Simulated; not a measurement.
# ZrSc: energies, forces and stress near the listed structure

A set of self-consistent runs on ZrSc under moves of single atoms, swapped elements, distortions that keep the symmetry, other functionals, to map its energy surface near the listed cell.

Computed with an electronic-structure code (DFT PBEsol, scalar-relativistic, plane waves, PAW, unless a step's input says otherwise).

2 further runs of the same task are left out: 2 that didn't finish.

## (1) Starting point

It takes space group P-6m2 (No. 187, hexagonal). Conventional cell: a = 3.283 Å, b = 3.283 Å, c = 5.155 Å, α = 90.00°, β = 90.00°, γ = 120.00°. Around Zr (site symmetry -6m2) lie 6 Sc at 3.20 Å and 6 Zr at 3.28 Å. Around Sc (site symmetry -6m2) lie 6 Zr at 3.20 Å and 6 Sc at 3.28 Å.

Coordinates:

```cif
data_structure
_symmetry_space_group_name_H-M 'P-6m2'
_symmetry_Int_Tables_number 187
_cell_length_a 3.2828
_cell_length_b 3.2828
_cell_length_c 5.1550
_cell_angle_alpha 90.000
_cell_angle_beta 90.000
_cell_angle_gamma 120.000
_cell_volume 48.11
loop_
_atom_site_label
_atom_site_type_symbol
_atom_site_symmetry_multiplicity
_atom_site_Wyckoff_symbol
_atom_site_fract_x
_atom_site_fract_y
_atom_site_fract_z
_atom_site_occupancy
Zr1 Zr 1 e 0.66667 0.33333 0.00000 1
Sc1 Sc 1 b 0.00000 0.00000 0.50000 1
```

The structure comes from the Materials Project (structure only).

## (2) A change within the space group

The change: strain xx, yy, zz, yz, xz, xy = +3.4, +3.4, +1.9, +0.0, +0.0, +0.0 %.

Contents of input.yaml:

```yaml
crystal:
  lattice:
    - [3.3934119151, 0.0, 0.0]
    - [-1.6967059575, 2.9387809239, 0.0]
    - [0.0, 0.0, 5.2513008601]
  atoms:
    - { symbol: Zr, position: [0.66666667, 0.33333333, 0.0] }
    - { symbol: Sc, position: [0.0, 0.0, 0.5] }
basis:
  ecutwfc: 420
kpoints:
  mp_grid: { grid: [15, 15, 8] }
hamiltonian:
  xc: pbesol
scf:
  occupations: { method: gaussian, width: 0.1 }
output:
  forces: true
  stress: true
  eigenvalues: true
```

Started as:

```console
$ dft run input.yaml --threads 1 --pin off --max-ram 1331MiB --backend cpu --events-out ev --progress --plain --runs-dir out
```

Standard output, cut to the lines that bear on the results:

```text
Warning: RAYON_NUM_THREADS=1 ignored (pool sized by the plan → 1); use --threads N
[...]
Pseudopotentials: kind: paw
Pseudopotential: Zr, paw, valence charge 12, recommended cutoff 420 eV (normal), Zr.paw
Pseudopotential: Sc, paw, valence charge 11, recommended cutoff 420 eV (normal), Sc.paw
Functional definition: PBEsol
[...]
Crystal: 2 atoms, lattice volume = 52.369 Å³
Basis set: ecut = 420 eV, 1049 PW (Γ), exchange–correlation on 48×48×72 points (8 copies of the dense FFT grid, shifted against one another)
Bands: 16, of which v1, the nominal top of the filled ones, is band 12 counted from 1 (11 counted from 0)
Symmetry: 12 space group operations
Space group: P-6m2 (ITA 187), of the structure as read, at distance tolerance 3.7e-5 Å
k-points: 135 of 1800 (time reversal used)
[...]
SCF iter   1: F=—  HF=-6239.807799 eV  |F-HF|=—  |Δ(HF+E_count)|=         —  Δρ=4.79e-3  dr2=1.92e-2  ethr=1.77e-3  ⟨swp⟩=4.1  Hψ=8777  notcnv=0
[...]
SCF iter   7: F=-6239.804268 eV  HF=-6239.804268 eV  |F-HF|=3.57e-8  |Δ(HF+E_count)|=   2.39e-7  Δρ=4.31e-6  dr2=4.02e-8  ethr=4.35e-10  ⟨swp⟩=3.5  Hψ=8319  notcnv=0
[...]
SCF converged after 7 iterations
Free energy (F): -6239.804268 eV
[...]
E sigma→0 (E₀):  -6239.794673 eV
Entropy (-TS):   -0.019190 eV (-9.595 meV/atom)
Fermi energy:    10.168438 eV
[...]
--- Forces (eV/Å), atoms counted from 1 ---
  atom   1  Zr    -0.00000000    -0.00000000     0.00000000
  atom   2  Sc     0.00000000     0.00000000    -0.00000000
[...]
--- Stress (GPa, compression-positive) ---
       -8.932648       0.000000      -0.000000
        0.000000      -8.932648      -0.000000
       -0.000000      -0.000000      -7.566456
  P = ⅓ Tr σ = -8.4773 GPa (-84.773 kbar)
--- Band table (eV; the first three rows and the last of 135) ---
  k-point 0: bands = ["-39.1254", "-38.6350", "-17.8889", "-17.7219", "-17.7219", "-16.6625", "-16.4110", "-16.4110", "5.0481", "8.0858", "11.0356", "11.3374", "11.3374", "11.7965", "12.0239", "12.0239"]
[...]
```

Wall time 17 s (1 thread of an x86-64 CPU, shared host); peak memory 0.45 GiB.

## (3) Substitution of an element, cell strained: Zr → Hf, first probe

Against the listed cell: Hf takes all sites of Zr, and lengths are scaled by 1.000 as a first guess of the size; strain xx, yy, zz, yz, xz, xy = -4.8, -4.8, -1.8, +0.0, +0.0, +0.0 %.

Contents of input.yaml:

```yaml
crystal:
  lattice:
    - [3.126385248, 0.0, 0.0]
    - [-1.563192624, 2.7075290468, 0.0]
    - [0.0, 0.0, 5.0639679653]
  atoms:
    - { symbol: Hf, position: [0.66666667, 0.33333333, 0.0] }
    - { symbol: Sc, position: [0.0, 0.0, 0.5] }
basis:
  ecutwfc: 420
kpoints:
  mp_grid: { grid: [6, 6, 4] }
hamiltonian:
  xc: pbesol
scf:
  occupations: { method: gaussian, width: 0.1 }
output:
  forces: true
  stress: true
  eigenvalues: true
```

Started as:

```console
$ dft run input.yaml --threads 1 --pin off --max-ram 1331MiB --backend cpu --events-out ev --progress --plain --runs-dir out
```

Standard output, cut to the lines that bear on the results:

```text
Warning: RAYON_NUM_THREADS=1 ignored (pool sized by the plan → 1); use --threads N
[...]
[... 1 set-up line as earlier in the session ...]
Pseudopotential: Hf, paw, valence charge 26, recommended cutoff 420 eV (normal), Hf.paw
[... 2 set-up lines as earlier in the session ...]
[...]
Crystal: 2 atoms, lattice volume = 42.865 Å³
Basis set: ecut = 420 eV, 833 PW (Γ), exchange–correlation on 48×48×72 points (8 copies of the dense FFT grid, shifted against one another)
Bands: 23, of which v1, the nominal top of the filled ones, is band 19 counted from 1 (18 counted from 0)
[... 1 set-up line as earlier in the session ...]
Space group: P-6m2 (ITA 187), of the structure as read, at distance tolerance 3.5e-5 Å
k-points: 21 of 144 (time reversal used)
[...]
SCF iter   1: F=—  HF=-17709.359173 eV  |F-HF|=—  |Δ(HF+E_count)|=         —  Δρ=4.29e-3  dr2=7.34e-3  ethr=1.77e-3  ⟨swp⟩=3.6  Hψ=1676  notcnv=0
[...]
SCF iter   7: F=-17709.357924 eV  HF=-17709.357924 eV  |F-HF|=2.60e-8  |Δ(HF+E_count)|=   1.34e-7  Δρ=9.37e-6  dr2=2.66e-8  ethr=2.70e-10  ⟨swp⟩=4.9  Hψ=1878  notcnv=0
[...]
SCF converged after 7 iterations
Free energy (F): -17709.357924 eV
[...]
E sigma→0 (E₀):  -17709.350943 eV
Entropy (-TS):   -0.013963 eV (-6.982 meV/atom)
Fermi energy:    15.617495 eV
[...]
--- Forces (eV/Å), atoms counted from 1 ---
  atom   1  Hf     0.00000000    -0.00000000     0.00000000
  atom   2  Sc     0.00000000     0.00000000     0.00000000
[...]
--- Stress (GPa, compression-positive) ---
        4.242258       0.000000       0.000000
        0.000000       4.242258       0.000000
        0.000000       0.000000       0.979912
  P = ⅓ Tr σ = 3.1548 GPa (31.548 kbar)
--- Band table (eV; the first three rows and the last of 21) ---
  k-point 0: bands = ["-45.8894", "-33.1350", "-14.7218", "-14.1958", "-14.1958", "-11.8453", "-11.6357", "-11.6357", "4.1243", "4.1425", "4.1451", "4.1451", "4.1601", "4.1601", "4.2394", "9.2018", "12.9034", "16.3971", "17.2831", "17.2831", "17.3276", "17.9196", "17.9196"]
[...]
```

Run time: 4.6 s. Hardware: 1 thread of an x86-64 CPU, shared host; peak memory 0.35 GiB.

## (4) Substitution of an element, cell strained: Zr → Hf

Edit input.yaml of step 3 so:

```diff
@@ -11,3 +11,3 @@
 kpoints:
-  mp_grid: { grid: [6, 6, 4] }
+  mp_grid: { grid: [15, 15, 8] }
 hamiltonian:
```

Started as:

```console
$ dft run input.yaml --threads 1 --pin off --max-ram 1331MiB --backend cpu --events-out ev --progress --plain --runs-dir out
```

Standard output, cut to the lines that bear on the results:

```text
Warning: RAYON_NUM_THREADS=1 ignored (pool sized by the plan → 1); use --threads N
[...]
[... 4 set-up lines as earlier in the session ...]
[...]
Crystal: 2 atoms, lattice volume = 42.865 Å³
Basis set: ecut = 420 eV, 833 PW (Γ), exchange–correlation on 48×48×72 points (8 copies of the dense FFT grid, shifted against one another)
Bands: 23, of which v1, the nominal top of the filled ones, is band 19 counted from 1 (18 counted from 0)
[... 2 set-up lines as earlier in the session ...]
k-points: 135 of 1800 (time reversal used)
[...]
SCF iter   1: F=—  HF=-17709.354061 eV  |F-HF|=—  |Δ(HF+E_count)|=         —  Δρ=4.52e-3  dr2=2.25e-2  ethr=1.77e-3  ⟨swp⟩=3.5  Hψ=10859  notcnv=0
[...]
SCF iter   7: F=-17709.351308 eV  HF=-17709.351308 eV  |F-HF|=3.67e-8  |Δ(HF+E_count)|=   1.22e-7  Δρ=1.23e-5  dr2=4.77e-8  ethr=2.70e-10  ⟨swp⟩=5.2  Hψ=12428  notcnv=0
[...]
SCF converged after 7 iterations
Free energy (F): -17709.351308 eV
[...]
E sigma→0 (E₀):  -17709.343425 eV
Entropy (-TS):   -0.015767 eV (-7.884 meV/atom)
Fermi energy:    15.632003 eV
[...]
--- Forces (eV/Å), atoms counted from 1 ---
  atom   1  Hf     0.00000000    -0.00000000     0.00000000
  atom   2  Sc     0.00000000     0.00000000     0.00000000
[...]
--- Stress (GPa, compression-positive) ---
        4.434803       0.000000       0.000000
        0.000000       4.434803       0.000000
        0.000000       0.000000       1.320075
  P = ⅓ Tr σ = 3.3966 GPa (33.966 kbar)
--- Band table (eV; the first three rows and the last of 135) ---
  k-point 0: bands = ["-45.9169", "-33.1109", "-14.7313", "-14.2310", "-14.2310", "-11.8242", "-11.6105", "-11.6105", "4.1042", "4.1079", "4.1188", "4.1188", "4.1383", "4.1383", "4.2048", "9.1937", "12.9061", "16.3990", "17.2708", "17.2708", "17.3352", "17.9228", "17.9228"]
[...]
```

Run time: 21 s. Hardware: 1 thread of an x86-64 CPU, shared host; peak memory 0.46 GiB.

## (5) Variant: hubbard.sites [{species: Hf, l: d, u_eff: 8.0}], hubbard.double_counting fll, n_extra_bands 32

Edit input.yaml of step 4 so:

```diff
@@ -14,7 +14,9 @@
   xc: pbesol
+  hubbard: { sites: [{ species: Hf, l: d, u_eff: 8.0 }], double_counting: fll }
 scf:
   occupations: { method: gaussian, width: 0.1 }
+  n_extra_bands: 32
 output:
   forces: true
+  eigenvalues: true
   stress: true
-  eigenvalues: true
```

Started as:

```console
$ dft run input.yaml --threads 1 --pin off --max-ram 1331MiB --backend cpu --events-out ev --progress --plain --runs-dir out
```

Standard output, cut to the lines that bear on the results:

```text
Warning: RAYON_NUM_THREADS=1 ignored (pool sized by the plan → 1); use --threads N
Hf: projections on atomic orbitals take those of the free atom [Kr 4d10] 4f14 5s2 5p6 5d2 6s2, of charge +0.00 (hamiltonian.pseudopotentials.projection_atoms); the dataset's partial waves leave at most 4.9e-5 of an orbital's norm unspanned inside its sphere
Sc: projections on atomic orbitals take those of the free atom [Ne] 3s2 3p6 3d1 4s2, of charge +0.00 (hamiltonian.pseudopotentials.projection_atoms); the dataset's partial waves leave at most 3.7e-7 of an orbital's norm unspanned inside its sphere
scf.n_extra_bands = 32 over 19 filled bands (N_el = 37.0): the run solves 51 bands
[...]
[... 4 set-up lines as earlier in the session ...]
[...]
k-points: 135 of 1800 (time reversal used)
[...]
SCF iter   1: F=—  HF=-17701.993554 eV  |F-HF|=—  |Δ(HF+E_count)|=         —  Δρ=7.30e-2  dr2=9.92e0  ethr=3.10e-3  ⟨swp⟩=5.3  Hψ=28762  notcnv=0  defer=1660
[...]
SCF iter  11: F=-17700.897665 eV  HF=-17700.897665 eV  |F-HF|=8.14e-9  |Δ(HF+E_count)|=   2.39e-7  Δρ=5.50e-6  dr2=1.24e-8  ethr=2.70e-10  ⟨swp⟩=10.5  Hψ=43053  notcnv=0
[...]
SCF converged after 11 iterations
Free energy (F): -17700.897665 eV
[...]
E sigma→0 (E₀):  -17700.888492 eV
Entropy (-TS):   -0.018346 eV (-9.173 meV/atom)
Fermi energy:    16.390259 eV
[...]
--- Forces (eV/Å), atoms counted from 1 ---
  atom   1  Hf     0.00000000    -0.00000000     0.00000000
  atom   2  Sc     0.00000000     0.00000000     0.00000000
[...]
--- Stress (GPa, compression-positive) ---
       13.173890       0.000000       0.000000
       -0.000000      13.173890       0.000000
        0.000000       0.000000       8.528479
  P = ⅓ Tr σ = 11.6254 GPa (116.254 kbar)
--- Band table (eV; the first three rows and the last of 135) ---
[...]
Occupation matrices written to <dir>
```

Wall time 65 s (1 thread of an x86-64 CPU, shared host); peak memory 0.63 GiB.

| run | ending | energy change | pressure (GPa) | gap (eV) | force (eV/Å) | cycles | time |
| --- | --- | --- | --- | --- | --- | --- | --- |
| step 4 | converged | 0 | 3.4 | 0.00 | 0.00 | 7 | 21 s |
| variant | converged | +4.23 eV/atom (U changed: no physical gain or loss) | 11.6 | 0.00 | 0.00 | 11 | 65 s |

Changing the Hubbard U and band count moves the energy by +4.23 eV/atom, and the pressure goes from 3.4 to 11.6 GPa. The U term adds an energy of its own, so the shift says nothing about which run is better. Cost: 11 SCF cycles against 7, 65 s against 21 s.

## (6) One atom moved

Against the listed cell: atom 1 (Zr) moved by 0.23 Å.

Contents of input.yaml:

```yaml
crystal:
  lattice:
    - [3.2828456728, 0.0, 0.0]
    - [-1.6414228364, 2.8430277493, 0.0]
    - [0.0, 0.0, 5.15500536]
  atoms:
    - { symbol: Zr, position: [0.7062371596, 0.4124743092, 0.0] }
    - { symbol: Sc, position: [0.0, 0.0, 0.5] }
basis:
  ecutwfc: 420
kpoints:
  mp_grid: { grid: [15, 15, 8] }
hamiltonian:
  xc: pbesol
scf:
  occupations: { method: gaussian, width: 0.1 }
output:
  forces: true
  stress: true
  eigenvalues: true
```

Started as:

```console
$ dft run input.yaml --threads 1 --pin off --max-ram 1331MiB --backend cpu --events-out ev --progress --plain --runs-dir out
```

Standard output, cut to the lines that bear on the results:

```text
Warning: RAYON_NUM_THREADS=1 ignored (pool sized by the plan → 1); use --threads N
[...]
[... 4 set-up lines as earlier in the session ...]
[...]
Crystal: 2 atoms, lattice volume = 48.113 Å³
Basis set: ecut = 420 eV, 965 PW (Γ), exchange–correlation on 48×48×72 points (8 copies of the dense FFT grid, shifted against one another)
Bands: 16, of which v1, the nominal top of the filled ones, is band 12 counted from 1 (11 counted from 0)
Symmetry: 4 space group operations
Space group: Amm2 (ITA 38), of the structure as read, at distance tolerance 3.6e-5 Å
k-points: 320 of 1800 (time reversal used)
[...]
SCF iter   1: F=—  HF=-6239.943753 eV  |F-HF|=—  |Δ(HF+E_count)|=         —  Δρ=4.31e-3  dr2=7.11e-3  ethr=1.77e-3  ⟨swp⟩=4.3  Hψ=21009  notcnv=0
[...]
SCF iter   6: F=-6239.941478 eV  HF=-6239.941478 eV  |F-HF|=2.72e-8  |Δ(HF+E_count)|=   8.86e-9  Δρ=8.35e-6  dr2=4.99e-8  ethr=4.35e-10  ⟨swp⟩=5.2  Hψ=22671  notcnv=0
[...]
SCF converged after 6 iterations
Free energy (F): -6239.941478 eV
[...]
E sigma→0 (E₀):  -6239.933406 eV
Entropy (-TS):   -0.016144 eV (-8.072 meV/atom)
Fermi energy:    11.263429 eV
[...]
--- Forces (eV/Å), atoms counted from 1 ---
  atom   1  Zr    -0.00000000    -0.28968930    -0.00000000
  atom   2  Sc     0.00000000     0.28968046     0.00000000
[...]
--- Stress (GPa, compression-positive) ---
       -4.997920      -0.000000       0.000000
       -0.000000      -3.179612       0.000000
        0.000000       0.000000      -3.262082
  P = ⅓ Tr σ = -3.8132 GPa (-38.132 kbar)
--- Band table (eV; the first three rows and the last of 320) ---
  k-point 0: bands = ["-37.7815", "-37.2987", "-16.6221", "-16.3465", "-16.3409", "-15.3189", "-15.0291", "-15.0148", "5.9966", "9.0205", "12.2697", "12.4382", "12.5841", "12.7839", "13.1759", "13.2961"]
[...]
```

Wall time 38 s (1 thread of an x86-64 CPU, shared host); peak memory 0.57 GiB.

## (7) Functional and cell changed: LDA

The change: strain xx, yy, zz, yz, xz, xy = -3.9, -3.9, -3.9, +0.0, +0.0, +0.0 %.

Contents of input.yaml:

```yaml
crystal:
  lattice:
    - [3.1549131769, 0.0, 0.0]
    - [-1.5774565885, 2.7322349579, 0.0]
    - [0.0, 0.0, 4.9541148011]
  atoms:
    - { symbol: Zr, position: [0.66666667, 0.33333333, 0.0] }
    - { symbol: Sc, position: [0.0, 0.0, 0.5] }
basis:
  ecutwfc: 420
kpoints:
  mp_grid: { grid: [15, 15, 8] }
hamiltonian:
  xc: lda
scf:
  occupations: { method: gaussian, width: 0.1 }
output:
  forces: true
  stress: true
  eigenvalues: true
  populations: true
```

Started as:

```console
$ dft run input.yaml --threads 1 --pin off --max-ram 1331MiB --backend cpu --events-out ev --progress --plain --runs-dir out
```

Standard output, cut to the lines that bear on the results:

```text
Warning: RAYON_NUM_THREADS=1 ignored (pool sized by the plan → 1); use --threads N
[...]
[... 3 set-up lines as earlier in the session ...]
Functional definition: SPW92
[...]
Crystal: 2 atoms, lattice volume = 42.704 Å³
Basis set: ecut = 420 eV, 833 PW (Γ)
Bands: 16, of which v1, the nominal top of the filled ones, is band 12 counted from 1 (11 counted from 0)
[... 2 set-up lines as earlier in the session ...]
k-points: 135 of 1800 (time reversal used)
[...]
SCF iter   1: F=—  HF=-6166.474243 eV  |F-HF|=—  |Δ(HF+E_count)|=         —  Δρ=6.22e-3  dr2=1.39e-2  ethr=1.77e-3  ⟨swp⟩=4.5  Hψ=8975  notcnv=0
[...]
SCF iter   7: F=-6166.472145 eV  HF=-6166.472145 eV  |F-HF|=6.36e-8  |Δ(HF+E_count)|=   4.14e-7  Δρ=6.87e-6  dr2=7.11e-8  ethr=4.35e-10  ⟨swp⟩=3.5  Hψ=8340  notcnv=0
[...]
SCF converged after 7 iterations
Free energy (F): -6166.472145 eV
[...]
E sigma→0 (E₀):  -6166.462995 eV
Entropy (-TS):   -0.018300 eV (-9.150 meV/atom)
Fermi energy:    12.832116 eV
[...]
--- Forces (eV/Å), atoms counted from 1 ---
  atom   1  Zr    -0.00000000     0.00000000     0.00000000
  atom   2  Sc     0.00000000     0.00000000     0.00000000
[...]
--- Stress (GPa, compression-positive) ---
        2.503981      -0.000000       0.000000
       -0.000000       2.503981       0.000000
        0.000000       0.000000       2.624504
  P = ⅓ Tr σ = 2.5442 GPa (25.442 kbar)
--- Band table (eV; the first three rows and the last of 135) ---
  k-point 0: bands = ["-35.6539", "-35.4069", "-14.7976", "-14.3232", "-14.3232", "-13.4203", "-13.0726", "-13.0726", "7.3948", "10.3094", "14.1245", "14.1245", "14.3015", "14.5810", "14.9761", "14.9761"]
[...]
--- Löwdin populations: 2 sites ---
  site symbol       q [e]
     0     Zr     12.0957
     1     Sc     10.7643
  spilling = 0.006085 (of n_electrons = 23.000000)
```

Run time: 20 s. Hardware: 1 thread of an x86-64 CPU, shared host; peak memory 0.41 GiB.

Per atom:

```csv
atom,Löwdin electrons
Zr1,12.10
Sc2,10.76
```

## (8) Results

```
step                                                case  energy (meV/atom)  pressure (GPa)  largest force (eV/Å)  gap on the mesh (eV)
   2                     a change within the space group               +0.0            -8.5                  0.00                  0.00
   4  substitution of an element, cell strained: Zr → Hf                n/a             3.4                  0.00                  0.00
   6                                      one atom moved              -69.4            -3.8                  0.29                  0.00
   7                    functional and cell changed: LDA                n/a             2.5                  0.00                  0.00
```

Energies are counted from step 2, with the smearing taken to zero. Other atoms or functionals have another zero of energy (n/a). A gap of 0.00 means none on the mesh at this level.

**Reading.** Among the distorted cells of the listed formula and level the largest force, 0.29 eV/Å, comes in step 6, shared by 2 atoms. The distorted cells of the listed formula and level show no gap on the mesh. The runs treat Hf without spin-orbit coupling.
